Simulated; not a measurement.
# Sn4Pd: from the listed structure to its properties, part 2 of 2

Aim: for Sn4Pd, find the equilibrium cell, compute bands, density of states and charges and compare with the cell as listed.

DFT r2SCAN, scalar-relativistic, plane waves, PAW.

### 4 Static run: bands, density of states and charges

File input.yaml:

```yaml
crystal:
  lattice:
    - [3.2400436629, -5.79628293, 0.0]
    - [3.2400436629, 5.79628293, 0.0]
    - [0.0, 0.0, 6.4323927299]
  atoms:
    - { symbol: Sn, position: [0.9542105107, 0.7023673462, 0.830065194] }
    - { symbol: Sn, position: [0.0457894893, 0.2976326538, 0.830065194] }
    - { symbol: Sn, position: [0.7023673462, 0.9542105107, 0.169934806] }
    - { symbol: Sn, position: [0.2976326538, 0.0457894893, 0.169934806] }
    - { symbol: Sn, position: [0.5457894893, 0.7976326538, 0.669934806] }
    - { symbol: Sn, position: [0.4542105107, 0.2023673462, 0.669934806] }
    - { symbol: Sn, position: [0.7976326538, 0.5457894893, 0.330065194] }
    - { symbol: Sn, position: [0.2023673462, 0.4542105107, 0.330065194] }
    - { symbol: Pd, position: [0.5, 0.5, 0.0] }
    - { symbol: Pd, position: [0.0, 0.0, 0.5] }
basis:
  ecutwfc: 500
kpoints:
  mp_grid: { grid: [6, 6, 6] }
  band_path:
    path:
      - [[0.0, 0.0, 0.0], [-0.5, 0.5, 0.0], [-0.32811646, 0.67188354, 0.0]]
      - [[0.32811646, 0.32811646, 0.0], [0.0, 0.0, 0.0], [0.0, 0.0, 0.5], [0.32811646, 0.32811646, 0.5]]
      - [[-0.32811646, 0.67188354, 0.5], [-0.5, 0.5, 0.5], [-0.5, 0.5, 0.0]]
      - [[0.0, 0.0, 0.0], [0.0, 0.5, 0.0], [0.0, 0.5, 0.5], [0.0, 0.0, 0.5], [-0.5, 0.5, 0.5]]
    npoints: 14
hamiltonian:
  xc: r2scan
scf:
  occupations: { method: gaussian, width: 0.1 }
  n_extra_bands: 25
output:
  forces: true
  stress: true
  eigenvalues: true
  populations: true
  dos: { projected: true, de: 0.02, nscf_kmesh: { grid: [9, 9, 9] } }
  bader: true
  write_density: true
  write_potential: true
  elf: true
  volumetric_format: npy
```

Command:

```console
dft run input.yaml --threads 2 --pin off --max-ram 5120MiB --backend cpu --events-out ev --progress --plain --runs-dir out
```

Output:

```text
Warning: RAYON_NUM_THREADS=2 ignored (pool sized by the plan → 2); use --threads N
scf.n_extra_bands = 25 over 74 filled bands (N_el = 148.0): the run solves 99 bands
Engine: dft, x86_64-unknown-linux-gnu
Pseudopotentials: kind: paw
Pseudopotential: Sn, paw, valence charge 14, recommended cutoff 500 eV (meta_gga), Sn.paw
Pseudopotential: Pd, paw, valence charge 18, recommended cutoff 500 eV (meta_gga), Pd.paw
Functional definition: r2SCAN
  parameter k0 = 0.174
  parameter k1 = 0.065
  parameter a1 = 4.9479
  exchange = r2scan_x(k0 = k0, k1 = k1, a1 = a1)
  correlation = r2scan_c
Crystal: 10 atoms, lattice volume = 241.603 Å³
Basis set: ecut = 500 eV, 6129 PW (Γ), exchange–correlation on 200×200×192 points (64 copies of the dense FFT grid, shifted against one another)
Bands: 99, of which v1, the nominal top of the filled ones, is band 74 counted from 1 (73 counted from 0)
Symmetry: 8 space group operations
Space group: Ccce (ITA 68), of the structure as read, at distance tolerance 6.2e-5 Å
k-points: 52 of 216
Non-local potential: Sn, projectors of the file, l = 0: 2, l = 1: 2, l = 2: 2, l = 3: 2
Non-local potential: Pd, projectors of the file, l = 0: 2, l = 1: 2, l = 2: 2, l = 3: 1
PAW form: soft (Blöchl's): semilocal exchange-correlation on the pseudo side does not see the compensation charge
PAW frozen core: Sn, regenerated for the run's functional (the file was generated under x = pbe(κ = 0.804, μ = 0.2195149727645171), c = pbe(β = 0.06672455060314922))
PAW frozen core: Pd, regenerated for the run's functional (the file was generated under x = pbe(κ = 0.804, μ = 0.2195149727645171), c = pbe(β = 0.06672455060314922))
PAW one-centre angular grid: Sn, 590 points (default); XC on 249 of its mesh's 2787 points in the sphere
PAW one-centre angular grid: Pd, 590 points (default); XC on 160 Gauss nodes
Initial density: superposition of atomic densities (neutral atoms: chi_scale 0, normalization atom), corrected by the library's trained network
Initial wavefunctions: pseudopotential atomic-orbital guess
Functional: x = r2scan, c = r2scan; τ floored in thin density (d = 2e-4 eV/Å³)
SCF iter   1: F=—  HF=-62282.036099 eV  |F-HF|=—  |Δ(HF+E_count)|=         —  Δρ=7.35e-3  dr2=1.11e-1  dr2_τ=2.56e-2  ethr=1.77e-3  ⟨swp⟩=5.4  Hψ=20336  notcnv=0  defer=479
preconditioner: auto → Kerker (q_TF=auto, 2.514 Å⁻¹)  [metal: Δε(μ)=0.044 eV  Ē_g=20.372 eV  σ=0.100 eV  W_gap=0.24  n_scr=70 (ndim 8)  ℏωp=27.4 eV  f_vac=0.000  D(μ)=3.06/eV (n_scr^D=20)]
SCF iter   2: F=—  HF=-62282.127548 eV  |F-HF|=—  |Δ(HF+E_count)|=   9.14e-2  Δρ=4.17e-3  dr2=2.10e-2  dr2_τ=2.12e-3  ethr=7.52e-5  ⟨swp⟩=2.0  Hψ=7567  notcnv=0  defer=836
SCF iter   3: F=—  HF=-62282.129253 eV  |F-HF|=—  |Δ(HF+E_count)|=   1.70e-3  Δρ=1.86e-3  dr2=9.23e-3  dr2_τ=2.61e-4  ethr=1.42e-5  ⟨swp⟩=2.0  Hψ=7869  notcnv=0  defer=836
SCF iter   4: F=—  HF=-62282.130422 eV  |F-HF|=—  |Δ(HF+E_count)|=   1.17e-3  Δρ=4.20e-4  dr2=5.87e-4  dr2_τ=2.29e-5  ethr=6.24e-6  ⟨swp⟩=2.0  Hψ=5586  notcnv=0  defer=836
SCF iter   5: F=—  HF=-62282.130751 eV  |F-HF|=—  |Δ(HF+E_count)|=   3.29e-4  Δρ=1.87e-4  dr2=1.08e-4  dr2_τ=9.24e-7  ethr=3.96e-7  ⟨swp⟩=2.0  Hψ=5588  notcnv=0  defer=836
SCF iter   6: F=—  HF=-62282.130816 eV  |F-HF|=—  |Δ(HF+E_count)|=   6.57e-5  Δρ=4.65e-5  dr2=1.01e-5  dr2_τ=2.13e-7  ethr=7.30e-8  ⟨swp⟩=3.0  Hψ=8394  notcnv=0  defer=836
SCF iter   7: F=—  HF=-62282.130831 eV  |F-HF|=—  |Δ(HF+E_count)|=   1.43e-5  Δρ=1.79e-5  dr2=6.70e-7  dr2_τ=9.07e-9  ethr=6.81e-9  ⟨swp⟩=2.7  Hψ=7669  notcnv=0  defer=836
SCF iter   8: F=-62282.130831 eV  HF=-62282.130831 eV  |F-HF|=1.61e-8  |Δ(HF+E_count)|=   5.06e-7  Δρ=4.02e-6  dr2=4.76e-8  dr2_τ=7.19e-10  ethr=6.76e-11  ⟨swp⟩=18.6  Hψ=44739  notcnv=0
SCF 1 converged in 8 iterations: F = -62282.130831 eV  dr2 = 4.76e-8
NSCF: frozen V_eff on 158 k-points
NSCF: frozen V_eff on 125 k-points
```

Run time: 17 min. Hardware: 2 threads of AMD EPYC (Zen 3), shared host.

Time ran out before the run ended; nothing from it is used below.

### 5 Back to the database's cell

File input.yaml:

```yaml
crystal:
  lattice:
    - [3.22085, -5.7226, 0.0]
    - [3.22085, 5.7226, 0.0]
    - [0.0, 0.0, 6.3886]
  atoms:
    - { symbol: Sn, position: [0.95792, 0.70454, 0.8301] }
    - { symbol: Sn, position: [0.04208, 0.29546, 0.8301] }
    - { symbol: Sn, position: [0.70454, 0.95792, 0.1699] }
    - { symbol: Sn, position: [0.29546, 0.04208, 0.1699] }
    - { symbol: Sn, position: [0.54208, 0.79546, 0.6699] }
    - { symbol: Sn, position: [0.45792, 0.20454, 0.6699] }
    - { symbol: Sn, position: [0.79546, 0.54208, 0.3301] }
    - { symbol: Sn, position: [0.20454, 0.45792, 0.3301] }
    - { symbol: Pd, position: [0.5, 0.5, 0.0] }
    - { symbol: Pd, position: [0.0, 0.0, 0.5] }
basis:
  ecutwfc: 500
kpoints:
  mp_grid: { grid: [6, 6, 6] }
hamiltonian:
  xc: r2scan
scf:
  occupations: { method: gaussian, width: 0.1 }
output:
  forces: true
  stress: true
  eigenvalues: true
  populations: true
```

Command:

```console
dft run input.yaml --threads 2 --pin off --max-ram 5120MiB --backend cpu --events-out ev --progress --plain --runs-dir out
```

Output (excerpt; [...] marks lines left out):

```text
[...]
SCF converged after 8 iterations
Free energy (F): -62282.096572 eV
[...]
E sigma→0 (E₀):  -62282.089162 eV
Entropy (-TS):   -0.014820 eV (-1.482 meV/atom)
Fermi energy:    12.660148 eV
[...]
--- Forces (eV/Å), atoms counted from 1 ---
  atom   1  Sn    -0.02553969     0.01539639     0.01982129
  atom   2  Sn     0.02553969    -0.01539639     0.01982129
  atom   3  Sn    -0.02553969    -0.01539639    -0.01982129
  atom   4  Sn     0.02553969     0.01539639    -0.01982129
  atom   5  Sn     0.02553969    -0.01539639    -0.01982129
  atom   6  Sn    -0.02553969     0.01539639    -0.01982129
  atom   7  Sn     0.02553969     0.01539639     0.01982129
  atom   8  Sn    -0.02553969    -0.01539639     0.01982129
[...]
--- Stress (GPa, compression-positive) ---
        1.566289       0.000000       0.000000
        0.000000       1.803944       0.000000
        0.000000       0.000000       1.700476
  P = ⅓ Tr σ = 1.6902 GPa (16.902 kbar)
--- Band table (eV; the first three rows and the last of 52) ---
[...]
--- Löwdin populations: 10 sites ---
  site symbol       q [e]
     0     Sn     14.0985
     1     Sn     14.0985
     2     Sn     14.0985
     3     Sn     14.0985
     4     Sn     14.0985
     5     Sn     14.0985
     6     Sn     14.0985
     7     Sn     14.0985
     8     Pd     17.3030
     9     Pd     17.3030
  spilling = 0.004092 (of n_electrons = 148.000000)
```

Wall time 4.2 min (2 threads of AMD EPYC (Zen 3), shared host); peak memory 1.6 GiB.

Site by site:

| atom | Löwdin electrons |
| --- | --- |
| Sn1 | 14.10 |
| Sn2 | 14.10 |
| Sn3 | 14.10 |
| Sn4 | 14.10 |
| Sn5 | 14.10 |
| Sn6 | 14.10 |
| Sn7 | 14.10 |
| Sn8 | 14.10 |
| Pd9 | 17.30 |
| Pd10 | 17.30 |

The Löwdin counts miss 0.61 of the 148 electrons, which the atomic orbitals do not span, so they are no charges.

### 6 What came out

This closing draws on all 2 parts. Changes of volume or cell count from the first structure of part 1.

```
                                                               quantity                                                                       value
                                            relaxed cell (conventional)  a = 6.480 Å, b = 11.593 Å, c = 6.432 Å, α = 90.00°, β = 90.00°, γ = 90.00°
                                                   space group (0.01 Å)                                                               Ccce (No. 68)
                                                                 volume                                                               24.16 Å³/atom
formation energy (elements from runs with the same settings, not shown)                                                               -0.15 eV/atom
                                                            listed cell              3.4 meV/atom above the relaxed cell, 1.7 GPa, gap none (metal)
```

The relaxed volume is 2.6 % larger than at the start. The listed cell costs 3.4 meV/atom and carries a pressure of 1.7 GPa at this level.
